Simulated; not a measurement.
# SiO2: further runs on the relaxed cell, part 2 of 3

This session takes SiO2 and sets out to get the carriers' masses, compare with the cell as listed and compute the optical spectrum.

DFT r2SCAN, scalar-relativistic, plane waves, PAW.

**4. The cell as listed, for comparison**

The input, input.yaml:

```yaml
crystal:
  lattice:
    - [7.16, 0.0, 0.0]
    - [0.0, 7.16, 0.0]
    - [0.0, 0.0, 7.16]
  atoms:
    - { symbol: Si, position: [0.255, 0.255, 0.255] }
    - { symbol: Si, position: [0.245, 0.745, 0.755] }
    - { symbol: Si, position: [0.755, 0.245, 0.745] }
    - { symbol: Si, position: [0.745, 0.755, 0.245] }
    - { symbol: Si, position: [0.992, 0.992, 0.992] }
    - { symbol: Si, position: [0.508, 0.008, 0.492] }
    - { symbol: Si, position: [0.492, 0.508, 0.008] }
    - { symbol: Si, position: [0.008, 0.492, 0.508] }
    - { symbol: O, position: [0.125, 0.125, 0.125] }
    - { symbol: O, position: [0.375, 0.875, 0.625] }
    - { symbol: O, position: [0.625, 0.375, 0.875] }
    - { symbol: O, position: [0.875, 0.625, 0.375] }
    - { symbol: O, position: [0.66, 0.66, 0.062] }
    - { symbol: O, position: [0.84, 0.34, 0.562] }
    - { symbol: O, position: [0.16, 0.84, 0.938] }
    - { symbol: O, position: [0.34, 0.16, 0.438] }
    - { symbol: O, position: [0.062, 0.66, 0.66] }
    - { symbol: O, position: [0.562, 0.84, 0.34] }
    - { symbol: O, position: [0.938, 0.16, 0.84] }
    - { symbol: O, position: [0.438, 0.34, 0.16] }
    - { symbol: O, position: [0.66, 0.062, 0.66] }
    - { symbol: O, position: [0.34, 0.562, 0.84] }
    - { symbol: O, position: [0.84, 0.938, 0.16] }
    - { symbol: O, position: [0.16, 0.438, 0.34] }
basis:
  ecutwfc: 500
kpoints:
  mp_grid: { grid: [4, 4, 4] }
hamiltonian:
  xc: r2scan
scf:
  occupations: { method: gaussian, width: 0.02 }
output:
  forces: true
  stress: true
  eigenvalues: true
  populations: true
```

On the command line:

```
$ dft run input.yaml --threads 4 --pin off --max-ram 10240MiB --backend cpu --events-out ev --progress --plain --runs-dir out
```

Standard output:

```text
Warning: RAYON_NUM_THREADS=4 ignored (pool sized by the plan → 4); use --threads N
Engine: dft, x86_64-unknown-linux-gnu
Pseudopotentials: kind: paw
Pseudopotential: Si, paw, valence charge 4, recommended cutoff 500 eV (meta_gga), Si.paw
Pseudopotential: O, paw, valence charge 6, recommended cutoff 500 eV (meta_gga), O.paw
Functional definition: r2SCAN
  parameter k0 = 0.174
  parameter k1 = 0.065
  parameter a1 = 4.9479
  exchange = r2scan_x(k0 = k0, k1 = k1, a1 = a1)
  correlation = r2scan_c
Crystal: 24 atoms, lattice volume = 367.062 Å³
Basis set: ecut = 500 eV, 9315 PW (Γ), exchange–correlation on 216×216×216 points (64 copies of the dense FFT grid, shifted against one another)
Bands: 88, of which v1, the nominal top of the filled ones, is band 64 counted from 1 (63 counted from 0)
Symmetry: 12 space group operations
Space group: P213 (ITA 198), of the structure as read, at distance tolerance 7.2e-5 Å
k-points: 11 of 64 (time reversal used)
Non-local potential: Si, projectors of the file, l = 0: 2, l = 1: 2, l = 2: 2
Non-local potential: O, projectors of the file, l = 0: 2, l = 1: 2, l = 2: 1
PAW form: soft (Blöchl's): semilocal exchange-correlation on the pseudo side does not see the compensation charge
PAW frozen core: Si, regenerated for the run's functional (the file was generated under x = pbe(κ = 0.804, μ = 0.2195149727645171), c = pbe(β = 0.06672455060314922))
PAW frozen core: O, regenerated for the run's functional (the file was generated under x = pbe(κ = 0.804, μ = 0.2195149727645171), c = pbe(β = 0.06672455060314922))
PAW one-centre angular grid: Si, 302 points (default); XC on 160 Gauss nodes
PAW one-centre angular grid: O, 302 points (default); XC on 160 Gauss nodes
Initial density: superposition of atomic densities (neutral atoms: chi_scale 0, normalization atom), corrected by the library's trained network
Initial wavefunctions: pseudopotential atomic-orbital guess
Functional: x = r2scan, c = r2scan; τ floored in thin density (d = 2e-4 eV/Å³)
SCF iter   1: F=—  HF=-14233.900307 eV  |F-HF|=—  |Δ(HF+E_count)|=         —  Δρ=7.60e-3  dr2=2.17e-1  dr2_τ=2.05e0  ethr=1.77e-3  ⟨swp⟩=7.2  Hψ=4857  notcnv=0  defer=109
preconditioner: auto → Resta (q_TF=auto, 2.289 Å⁻¹)  ε∞=2.7  [insulator: Δε(μ)=4.876 eV  Ē_g=17.004 eV  σ=0.020 eV  W_gap=1.00  n_scr=80 (ndim 8)  ℏωp=21.9 eV  f_vac=0.256  D(μ)=0.00/eV (n_scr^D=0)  ε∞_Penn≈2.7]
SCF iter   2: F=—  HF=-14234.576556 eV  |F-HF|=—  |Δ(HF+E_count)|=   6.76e-1  Δρ=4.66e-3  dr2=4.53e-2  dr2_τ=5.09e-3  ethr=1.70e-4  ⟨swp⟩=3.0  Hψ=1914  notcnv=0  defer=220
SCF iter   3: F=—  HF=-14234.573694 eV  |F-HF|=—  |Δ(HF+E_count)|=   2.86e-3  Δρ=1.06e-3  dr2=3.01e-3  dr2_τ=5.07e-4  ethr=3.54e-5  ⟨swp⟩=3.0  Hψ=1398  notcnv=0  defer=220
SCF iter   4: F=—  HF=-14234.573758 eV  |F-HF|=—  |Δ(HF+E_count)|=   6.44e-5  Δρ=2.29e-4  dr2=1.09e-4  dr2_τ=1.96e-5  ethr=2.35e-6  ⟨swp⟩=2.0  Hψ=1364  notcnv=0  defer=220
SCF iter   5: F=—  HF=-14234.573782 eV  |F-HF|=—  |Δ(HF+E_count)|=   2.37e-5  Δρ=8.44e-5  dr2=1.78e-5  dr2_τ=2.92e-6  ethr=8.50e-8  ⟨swp⟩=2.0  Hψ=1395  notcnv=0  defer=220
SCF iter   6: F=—  HF=-14234.574257 eV  |F-HF|=—  |Δ(HF+E_count)|=   4.75e-4  Δρ=2.20e-5  dr2=2.23e-6  dr2_τ=9.05e-8  ethr=1.39e-8  ⟨swp⟩=2.0  Hψ=1320  notcnv=0  defer=220
SCF iter   7: F=—  HF=-14234.574259 eV  |F-HF|=—  |Δ(HF+E_count)|=   1.86e-6  Δρ=8.30e-6  dr2=2.34e-7  dr2_τ=1.31e-8  ethr=1.74e-9  ⟨swp⟩=2.0  Hψ=1452  notcnv=0  defer=220
SCF iter   8: F=-14234.574259 eV  HF=-14234.574259 eV  |F-HF|=1.28e-9  |Δ(HF+E_count)|=   7.05e-8  Δρ=2.67e-6  dr2=2.56e-8  dr2_τ=5.52e-10  ethr=7.81e-11  ⟨swp⟩=14.1  Hψ=5561  notcnv=0
SCF 1 converged in 8 iterations: F = -14234.574259 eV  dr2 = 2.56e-8
SCF converged after 8 iterations
Free energy (F): -14234.574259 eV
Harris-Foulkes:  -14234.574259 eV  (|F-HF|=1.28e-9)
Internal energy: -14234.574259 eV  (E = F + TS)
E sigma→0 (E₀):  -14234.574259 eV
Fermi energy:    3.066697 eV
--- Per-component energies (eV) ---
  E_band       = -838.312978
  E_kinetic    = 3230.993087
  E_local      = -9523.720245  (includes V_loc(G=0)·N_el)
  E_nonlocal   = 941.518393
  E_hartree    = 3563.446946
  E_xc         = -1597.531670
  E_vxc        = -2115.498425  (∫ρ·V_xc dr)
  E_paw        = -6731.750900  (= ΣΔE_a)
  E_vpaw       = -632.234162  (= ΣTr[D̂ρ^β])
  E_aug_tail   = 0.017486  (compensation charges beyond the density's cutoff)
  E_vtau       = 133.709320  (kinetic-family band-sum trace: ∫τ·v_τ [+ j·A + Jᵃ·Aᵃ] dr)
  E_ewald      = -4116.424839
  E_core_change = -1.122519  (= ΣΔE_core)
  E_smearing   = -0.000000  (= −TS)
  E_closure    = -0.000000  (closes the sum)
  Σ components = -14234.574259   (vs F -14234.574259, Δ=0.00e0)
--- Forces (eV/Å), atoms counted from 1 ---
  atom   1  Si    -0.73294486    -0.73294486    -0.73294486
  atom   2  Si     0.73294486     0.73294486    -0.73294486
  atom   3  Si    -0.73294486     0.73294486     0.73294486
  atom   4  Si     0.73294486    -0.73294486     0.73294486
  atom   5  Si     2.26815470     2.26815470     2.26815470
  atom   6  Si    -2.26815470    -2.26815470     2.26815470
  atom   7  Si     2.26815470    -2.26815470    -2.26815470
  atom   8  Si    -2.26815470     2.26815470    -2.26815470
  atom   9  O      1.37474544     1.37474544     1.37474544
  atom  10  O     -1.37474544    -1.37474544     1.37474544
  atom  11  O      1.37474544    -1.37474544    -1.37474544
  atom  12  O     -1.37474544     1.37474544    -1.37474544
  atom  13  O     -2.46409200    -1.88038802    -0.59352986
  atom  14  O      2.46409200     1.88038802    -0.59352986
  atom  15  O     -2.46409200     1.88038802     0.59352986
  atom  16  O      2.46409200    -1.88038802     0.59352986
  atom  17  O     -0.59352986    -2.46409200    -1.88038802
  atom  18  O     -0.59352986     2.46409200     1.88038802
  atom  19  O      0.59352986    -2.46409200     1.88038802
  atom  20  O      0.59352986     2.46409200    -1.88038802
  atom  21  O     -1.88038802    -0.59352986    -2.46409200
  atom  22  O      1.88038802    -0.59352986     2.46409200
  atom  23  O      1.88038802     0.59352986    -2.46409200
  atom  24  O     -1.88038802     0.59352986     2.46409200
  max |Σ_I F_I| component: 4.44e-16 eV/Å
--- Stress (GPa, compression-positive) ---
       -1.146314      -0.000000       0.000000
       -0.000000      -1.146314       0.000000
        0.000000      -0.000000      -1.146314
  P = ⅓ Tr σ = -1.1463 GPa (-11.463 kbar)
--- Band table (eV; the first three rows and the last of 11) ---
  k-point 0: bands = ["-19.8644", "-19.1657", "-19.1657", "-19.1657", "-18.7458", "-18.7458", "-18.7458", "-17.9028", "-17.9028", "-17.8895", "-17.8895", "-17.8895", "-17.3499", "-17.3499", "-17.3499", "-17.2888", "-8.9388", "-7.0063", "-7.0063", "-7.0063", "-6.6884", "-6.6884", "-6.6884", "-5.1433", "-5.1433", "-5.1433", "-4.5363", "-4.5363", "-4.3506", "-4.3506", "-4.3506", "-3.9801", "-2.6297", "-2.6297", "-2.6297", "-2.2604", "-2.2604", "-2.2381", "-2.2381", "-2.2381", "-1.9596", "-1.6617", "-1.6617", "-1.6617", "-1.5793", "-1.5793", "-1.4320", "-1.4320", "-1.4320", "-0.9943", "-0.7782", "-0.7782", "-0.7782", "-0.5424", "-0.5424", "-0.5424", "0.1275", "0.1275", "0.1275", "0.4965", "0.4965", "0.6702", "0.6702", "0.6702", "5.4418", "7.2772", "7.2772", "7.2772", "9.2526", "9.9674", "9.9674", "9.9674", "10.1277", "10.1277", "10.1277", "11.0234", "11.0234", "11.2186", "11.2186", "11.2186", "11.5590", "11.7487", "11.7487", "11.7487", "12.4453", "12.4453", "12.4453", "12.5553"]
  k-point 1: bands = ["-19.8043", "-19.3779", "-19.1606", "-19.1378", "-18.7942", "-18.7552", "-18.4803", "-17.9498", "-17.9012", "-17.9008", "-17.8918", "-17.8913", "-17.4048", "-17.4035", "-17.2990", "-17.2636", "-8.7701", "-7.6321", "-6.9956", "-6.9895", "-6.6799", "-6.6792", "-6.1212", "-5.2552", "-5.0611", "-5.0533", "-4.6242", "-4.5962", "-4.4491", "-4.4446", "-4.2931", "-4.0856", "-2.6611", "-2.6126", "-2.5607", "-2.4168", "-2.2870", "-2.1607", "-2.1054", "-2.0440", "-1.8996", "-1.8151", "-1.7030", "-1.6279", "-1.6124", "-1.5640", "-1.4644", "-1.3216", "-1.2315", "-0.9569", "-0.9276", "-0.7955", "-0.7403", "-0.6191", "-0.5155", "-0.4234", "0.1055", "0.1080", "0.1455", "0.3942", "0.4505", "0.5359", "0.6726", "0.6792", "5.6871", "6.8880", "7.3410", "7.4533", "9.2005", "9.4244", "10.0202", "10.0341", "10.1024", "10.2854", "10.5437", "10.8702", "10.8927", "11.0742", "11.1828", "11.1890", "11.5241", "11.5825", "11.6515", "12.0059", "12.0319", "12.4198", "12.5844", "12.7987"]
  k-point 2: bands = ["-19.6319", "-19.6319", "-19.1484", "-19.1484", "-18.7771", "-18.7771", "-18.1603", "-18.1603", "-17.8968", "-17.8968", "-17.8961", "-17.8961", "-17.4344", "-17.4344", "-17.2656", "-17.2656", "-8.3019", "-8.3019", "-6.9834", "-6.9834", "-6.6697", "-6.6697", "-5.5847", "-5.5847", "-4.8472", "-4.8472", "-4.8230", "-4.8230", "-4.5072", "-4.5072", "-4.2276", "-4.2276", "-2.6432", "-2.6432", "-2.5188", "-2.5188", "-2.1037", "-2.1037", "-1.9288", "-1.9288", "-1.8673", "-1.8673", "-1.7562", "-1.7562", "-1.7308", "-1.7308", "-1.2304", "-1.2304", "-0.9967", "-0.9967", "-0.8989", "-0.8989", "-0.7254", "-0.7254", "-0.4331", "-0.4331", "0.0747", "0.0747", "0.2797", "0.2797", "0.3884", "0.3884", "0.6562", "0.6562", "6.2772", "6.2772", "7.4516", "7.4516", "9.1788", "9.1788", "9.9622", "9.9622", "10.4055", "10.4055", "10.6715", "10.6715", "10.9342", "10.9342", "11.0435", "11.0435", "11.5404", "11.5404", "11.6312", "11.6312", "12.5141", "12.5141", "12.7439", "12.7439"]
  k-point 10: bands = ["-19.4555", "-19.4555", "-19.4555", "-19.4555", "-18.4257", "-18.4257", "-18.4257", "-18.4257", "-17.8841", "-17.8841", "-17.8841", "-17.8841", "-17.3395", "-17.3395", "-17.3395", "-17.3395", "-7.9271", "-7.9271", "-7.9271", "-7.9271", "-5.6056", "-5.6056", "-5.6056", "-5.6056", "-4.9005", "-4.9005", "-4.9005", "-4.9005", "-4.5867", "-4.5867", "-4.5867", "-4.5867", "-2.6374", "-2.6374", "-2.6374", "-2.6374", "-1.9914", "-1.9914", "-1.9914", "-1.9914", "-1.7210", "-1.7210", "-1.7210", "-1.7210", "-1.2528", "-1.2528", "-1.2528", "-1.2528", "-1.2386", "-1.2386", "-1.2386", "-1.2386", "-0.6799", "-0.6799", "-0.6799", "-0.6799", "0.2302", "0.2302", "0.2302", "0.2302", "0.6429", "0.6429", "0.6429", "0.6429", "6.9079", "6.9079", "6.9079", "6.9079", "9.3578", "9.3578", "9.3578", "9.3578", "10.1452", "10.1452", "10.1452", "10.1452", "11.1479", "11.1479", "11.1479", "11.1479", "11.2341", "11.2341", "11.2341", "11.2341", "13.1447", "13.1447", "13.1447", "13.1447"]
--- Löwdin populations: 24 sites ---
  site symbol       q [e]
     0     Si      2.1470
     1     Si      2.1470
     2     Si      2.1470
     3     Si      2.1470
     4     Si      2.1629
     5     Si      2.1629
     6     Si      2.1629
     7     Si      2.1629
     8      O      6.8356
     9      O      6.8356
    10      O      6.8356
    11      O      6.8356
    12      O      6.8040
    13      O      6.8040
    14      O      6.8040
    15      O      6.8040
    16      O      6.8040
    17      O      6.8040
    18      O      6.8040
    19      O      6.8040
    20      O      6.8040
    21      O      6.8040
    22      O      6.8040
    23      O      6.8040
  spilling = 0.013829 (of n_electrons = 128.000000)
```

Run time: 19 s. Hardware: 4 threads of Intel Xeon Platinum 8259CL at 2.50GHz (Skylake/Cascade Lake), shared host; peak memory 1.7 GiB.

Site by site:

| atom | Löwdin electrons |
| --- | --- |
| Si1 | 2.15 |
| Si2 | 2.15 |
| Si3 | 2.15 |
| Si4 | 2.15 |
| Si5 | 2.16 |
| Si6 | 2.16 |
| Si7 | 2.16 |
| Si8 | 2.16 |
| O9 | 6.84 |
| O10 | 6.84 |
| O11 | 6.84 |
| O12 | 6.84 |
| O13 | 6.80 |
| O14 | 6.80 |
| O15 | 6.80 |
| O16 | 6.80 |
| O17 | 6.80 |
| O18 | 6.80 |
| O19 | 6.80 |
| O20 | 6.80 |
| O21 | 6.80 |
| O22 | 6.80 |
| O23 | 6.80 |
| O24 | 6.80 |

The Löwdin counts miss 1.77 of the 128 electrons, which the atomic orbitals do not span, so they are no charges.

**5. The listed cell with its atoms relaxed**

Edit input.yaml of step 4 so:

```diff
@@ -42,2 +42,5 @@
   eigenvalues: true
-  populations: true
+relax:
+  adjacent_minimum: "off"
+  f_tol: 0.01
+  max_steps: 40
```

On the command line:

```
$ dft run input.yaml --threads 4 --pin off --max-ram 10240MiB --backend cpu --events-out ev --progress --plain --runs-dir out
```

Standard output (excerpt; [...] marks lines left out):

```text
Warning: output.stress: scf.convergence.dr2_threshold = 1e-7 eV (the SCF's general default) is looser than the 2.4e-9 eV advised for a printed stress (1e-10 eV for each atom of the cell: 24). What an SCF threshold leaves in a stress goes as its square root, and in the free energy as the [...]
Warning: RAYON_NUM_THREADS=4 ignored (pool sized by the plan → 4); use --threads N
[...]
[... 3 set-up lines as earlier in the session ...]
[...]
    - { symbol: O, position: [0.05041136832478034, 0.6393328204921566, 0.6580707194586328] }
    - { symbol: O, position: [0.5504113683247803, 0.8606671795078433, 0.3419292805413673] }
    - { symbol: O, position: [0.9495886316752196, 0.1393328204921566, 0.8419292805413672] }
    - { symbol: O, position: [0.4495886316752197, 0.3606671795078434, 0.15807071945863269] }
    - { symbol: O, position: [0.6580707194586328, 0.05041136832478034, 0.6393328204921567] }
    - { symbol: O, position: [0.3419292805413673, 0.5504113683247803, 0.8606671795078433] }
    - { symbol: O, position: [0.8419292805413672, 0.9495886316752196, 0.1393328204921566] }
    - { symbol: O, position: [0.15807071945863269, 0.4495886316752197, 0.3606671795078434] }
```

Wall time 1.8 min (4 threads of Intel Xeon Platinum 8259CL at 2.50GHz (Skylake/Cascade Lake), shared host); peak memory 1.8 GiB.

Step by step:

| step | E - E(step 1) (eV/cell) | largest force component (eV/Å) |
| --- | --- | --- |
| 1 | 0.0000 | 2.4641 |
| 2 | -3.9744 | 1.5736 |
| 3 | -5.7752 | 0.2189 |
| 4 | -5.9146 | 0.0167 |
| 5 | -5.9132 | 0.0736 |
| 6 | -5.9152 | 0.0006 |

Step 1 is the start. Step 5 was tried and not accepted.

(Continued in part 3 of 3.)
